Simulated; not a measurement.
# C₂H₅BN₂: a spread of methods and bases, part 2 of 2

Gaussian basis; the settings change from run to run. Earlier steps stand in the parts before.

### Step 9. r2SCAN0/aug-cc-pVDZ

Options: coordinates scaled by 1.12.

in.yaml reads:

```yaml
crystal:
  periodic: [false, false, false]
  atoms:
    - {symbol: N, position_ang: [0.430186, -1.743816, -1.180984]}
    - {symbol: C, position_ang: [0.217322, -0.529614, -0.349557]}
    - {symbol: N, position_ang: [-1.075665, -0.033470, 0.171887]}
    - {symbol: C, position_ang: [-0.519730, 1.021360, 1.354846]}
    - {symbol: B, position_ang: [0.628926, 1.061544, 0.044377]}
    - {symbol: H, position_ang: [-0.447311, -2.403240, -1.442348]}
    - {symbol: H, position_ang: [1.393537, -1.884162, -1.739989]}
    - {symbol: H, position_ang: [-1.264973, 1.969382, 1.539899]}
    - {symbol: H, position_ang: [-0.260837, 0.441667, 2.392988]}
    - {symbol: H, position_ang: [0.991727, 2.042890, -0.787759]}
basis:
  gaussian: {orbitals: aug-cc-pVDZ}
hamiltonian: {xc: {name: r2SCAN0}}
output: {forces: true}
```

Run with:

```sh
> dft run in.yaml --threads 2 --pin off --events-out ev --progress --plain --max-ram 4352MiB
```

The log of the run:

```text
Functional definition: r2SCAN0
  name "r2SCAN0"
  cite "Bursch, Neugebauer, Ehlert & Grimme, J. Chem. Phys. 156, 134105 (2022) doi:10.1063/5.0086040"
  cite "Furness, Kaplan, Ning, Perdew & Sun, J. Phys. Chem. Lett. 11, 8208 (2020) doi:10.1021/acs.jpclett.0c02405"
  cite "Furness, Kaplan, Ning, Perdew & Sun, J. Phys. Chem. Lett. 11, 9248 (2020) doi:10.1021/acs.jpclett.0c03077"
  parent r2scan
  parameter a = 0.25
  parameter k0 = 0.174
  parameter k1 = 0.065
  parameter a1 = 4.9479
  exchange = (1 - a)*r2scan_x(k0 = k0, k1 = k1, a1 = a1) + a*exact_x
  correlation = r2scan_c
1435 factors; their error is unknown
mean field evaluation 1: about -5796.9743 eV, gradient 5.2e1 eV
mean field evaluation 2: about -5787.7202 eV, gradient 7.8e1 eV
mean field evaluation 4: about -5803.5549 eV, gradient 5.1e0 eV
mean field evaluation 8: about -5803.6218 eV, gradient 2.0e-1 eV
mean field evaluation 16: about -5803.5986 eV, gradient 6.4e-4 eV
mean field -5803.59857720 eV, -213.2783138919 hartree, gradient 4.2e-5 eV, S^2 0.000000; 0 other end points of the search recorded, 0 dependent functions left out
the calculation of the forces begins
reference -5803.59859590 eV, -213.2783145789 hartree; 18, 18 occupied and 142, 142 virtual orbitals, 1435 factors
Total energy: -5803.59859590 eV, -213.2783145789 hartree
Atom 0 at     0.430186    -1.743816    -1.180984 Å, force    -0.646207     1.482520     0.383805 eV/Å
Atom 1 at     0.217322    -0.529614    -0.349557 Å, force    -2.908133     1.149044     0.189878 eV/Å
Atom 2 at    -1.075665    -0.033470     0.171887 Å, force     5.050459    -0.639097    -0.251376 eV/Å
Atom 3 at    -0.519730     1.021360     1.354846 Å, force     0.682221    -0.837623    -1.340220 eV/Å
Atom 4 at     0.628926     1.061544     0.044377 Å, force    -2.237575    -1.235973     0.135061 eV/Å
Atom 5 at    -0.447311    -2.403240    -1.442348 Å, force     3.017081     2.455872     0.909951 eV/Å
Atom 6 at     1.393537    -1.884162    -1.739989 Å, force    -3.472637     0.721794     1.990508 eV/Å
Atom 7 at    -1.264973     1.969382     1.539899 Å, force     1.860879    -2.590400    -0.712446 eV/Å
Atom 8 at    -0.260837     0.441667     2.392988 Å, force    -0.716962     1.389483    -2.855777 eV/Å
Atom 9 at     0.991727     2.042890    -0.787759 Å, force    -0.629125    -1.895619     1.550614 eV/Å
Dipole moment:     0.337320    -0.366113    -0.243425 e Å
```

It took 7.5 s on 2 threads of Arm Neoverse V1, shared host.

Largest force 5.097 eV/Å, dipole 2.66 D.

### Step 10. B97M-V/def2-TZVPD

Options: charge +1, multiplicity 2, finite nuclei.

in.yaml reads:

```yaml
crystal:
  periodic: [false, false, false]
  atoms:
    - {symbol: N, position_ang: [0.384095, -1.556978, -1.054450]}
    - {symbol: C, position_ang: [0.194038, -0.472869, -0.312104]}
    - {symbol: N, position_ang: [-0.960415, -0.029884, 0.153471]}
    - {symbol: C, position_ang: [-0.464045, 0.911928, 1.209684]}
    - {symbol: B, position_ang: [0.561541, 0.947807, 0.039622]}
    - {symbol: H, position_ang: [-0.399385, -2.145750, -1.287811]}
    - {symbol: H, position_ang: [1.244230, -1.682288, -1.553561]}
    - {symbol: H, position_ang: [-1.129440, 1.758376, 1.374910]}
    - {symbol: H, position_ang: [-0.232890, 0.394346, 2.136596]}
    - {symbol: H, position_ang: [0.885471, 1.824009, -0.703357]}
basis:
  gaussian: {orbitals: def2-TZVPD, nuclear_model: gaussian}
total_charge: 1
magnetization: {spin_polarized: true, initial_magnetization: 1}
hamiltonian: {xc: {name: B97M-V}}
output: {forces: true}
```

Same command.

The log of the run:

```text
Functional definition: B97M-V
  name "B97M-V"
  cite "Mardirossian & Head-Gordon, J. Chem. Phys. 142, 074111 (2015) doi:10.1063/1.4907719"
  cite "Becke, J. Chem. Phys. 107, 8554 (1997) doi:10.1063/1.475007"
  cite "Vydrov & Van Voorhis, J. Chem. Phys. 133, 244103 (2010) doi:10.1063/1.3521275"
  # Of w^i u^j: cxij and so on, Table III.
  parameter cx00 = 1.000
  parameter cx01 = 1.308
  parameter cx02 = 1.901
  parameter cx10 = 0.416
  parameter cx11 = 3.070
  parameter css00 = 1.000
  parameter css02 = -1.855
  parameter css10 = -5.668
  parameter css32 = -20.497
  parameter css42 = -20.364
  parameter cos00 = 1.000
  parameter cos01 = 1.573
  parameter cos03 = -6.298
  parameter cos10 = 2.535
  parameter cos32 = -6.427
  parameter b = 6.0
  parameter c = 0.01
  gx(w, u) = cx00 + cx01*u + cx02*u^2 + (cx10 + cx11*u)*w
  gss(w, u) = css00 + css02*u^2 + css10*w + (css32*w^3 + css42*w^4)*u^2
  gos(w, u) = cos00 + cos01*u + cos03*u^3 + cos10*w + cos32*w^3*u^2
  exchange = spin_sum(e_x_unif_s*gx(b97_w, b97_u_x))
  correlation = spin_sum(e_c_pw_mod_same_spin*gss(b97_w, b97_u_same))
      + integral(e_c_pw_mod_opposite_spin*gos(b97_w_opposite, b97_u_opposite)) + vv10(b, c)
1126 factors; their error is unknown
mean field evaluation 1: about -5790.0664 eV, gradient 5.5e1 eV
mean field evaluation 2: about -5766.6187 eV, gradient 8.4e1 eV
mean field evaluation 4: about -5803.0034 eV, gradient 1.2e1 eV
mean field evaluation 8: about -5803.6078 eV, gradient 2.2e-1 eV
mean field evaluation 16: about -5803.5801 eV, gradient 5.0e-3 eV
mean field evaluation 32: about -5803.5264 eV, gradient 3.0e0 eV
mean field -5803.58012790 eV, -213.2776358923 hartree, gradient 4.7e-5 eV, S^2 0.756284; 3 other end points of the search recorded, 0 dependent functions left out
the calculation of the forces begins
reference -5803.58018729 eV, -213.2776380750 hartree; 18, 17 occupied and 212, 213 virtual orbitals, 1126 factors
Total energy: -5803.58018729 eV, -213.2776380750 hartree
Atom 0 at     0.384095    -1.556978    -1.054450 Å, force     0.090676     1.443092     0.735452 eV/Å
Atom 1 at     0.194038    -0.472869    -0.312104 Å, force    -1.120917    -3.339534    -2.534868 eV/Å
Atom 2 at    -0.960415    -0.029884     0.153471 Å, force     1.882264     1.257016     0.908556 eV/Å
Atom 3 at    -0.464045     0.911928     1.209684 Å, force    -2.100825     0.402681     0.682791 eV/Å
Atom 4 at     0.561541     0.947807     0.039622 Å, force     0.061354     0.718471    -0.296751 eV/Å
Atom 5 at    -0.399385    -2.145750    -1.287811 Å, force     0.107094    -0.207429     0.214312 eV/Å
Atom 6 at     1.244230    -1.682288    -1.553561 Å, force     0.080848    -0.045413    -0.046420 eV/Å
Atom 7 at    -1.129440     1.758376     1.374910 Å, force     0.076614    -0.317127    -0.058024 eV/Å
Atom 8 at    -0.232890     0.394346     2.136596 Å, force     0.545629     0.206641    -0.035771 eV/Å
Atom 9 at     0.885471     1.824009    -0.703357 Å, force     0.377263    -0.118399     0.430722 eV/Å
Dipole moment:     0.293053    -0.255958    -0.137710 e Å
```

It took 39 s on 2 threads of Arm Neoverse V1, shared host.

Largest force 4.340 eV/Å, ⟨S²⟩ 0.756.

### Step 11. The runs in one table

| level | charge | multiplicity | geometry | functions | energy (eV) | time |
| --- | --- | --- | --- | --- | --- | --- |
| LC-wPBE/6-31G | 0 | 1 | relaxed | 55 | -5803.904 | 1.5 s |
| PBEsol/def2-SVP | 0 | 1 | relaxed | 95 | -5774.878 | 5.5 s |
| SPW92/x2c-TZVPPall | 0 | 1 | relaxed | 225 | -5763.487 | 2.2 s |
| PBE0-DH/x2c-TZVPPall | 0 | 1 | shaken | 225 | -5798.266 | 23 s |
| r2SCAN/ANO-RCC-VTZP | 0 | 1 | shaken | 220 | -5809.135 | 1.9 min |
| wB97/aug-cc-pVDZ | 0 | 1 | relaxed | 160 | -5809.937 | 9 s |
| MP2/pcseg-2 | -1 | 2 | relaxed, point charge | 220 | -5798.489 | 57 s |
| r2SCAN0/aug-cc-pVDZ | 0 | 1 | scaled | 160 | -5803.599 | 7.5 s |
| B97M-V/def2-TZVPD | 1 | 2 | relaxed | 230 | -5803.580 | 39 s |

### Step 12. What came out

This closing draws on all 2 parts.

```
                                         quantity                         value
                                             runs                             9
                                         quickest          LC-wPBE/6-31G, 1.5 s
                                          slowest  r2SCAN/ANO-RCC-VTZP, 1.9 min
spread of total energies, same state and geometry                       46.5 eV
                  dipole, same state and geometry                2.77 to 3.04 D
```

In words: r2SCAN/ANO-RCC-VTZP took 74 times as long as LC-wPBE/6-31G. The jobs differ in tasks and options as well as level. Total energies at one charge and spin differ by 46 eV between levels, so only differences within one level mean anything. At the PBE0-D4/def2-TZVP geometry and in the same state, runs without warnings or point charges leave forces up to 1.46 eV/Å (LC-wPBE/6-31G), against 25.8 eV/Å where the atoms were moved. At that geometry and state the dipole changes by 10 % between the lowest and highest value.
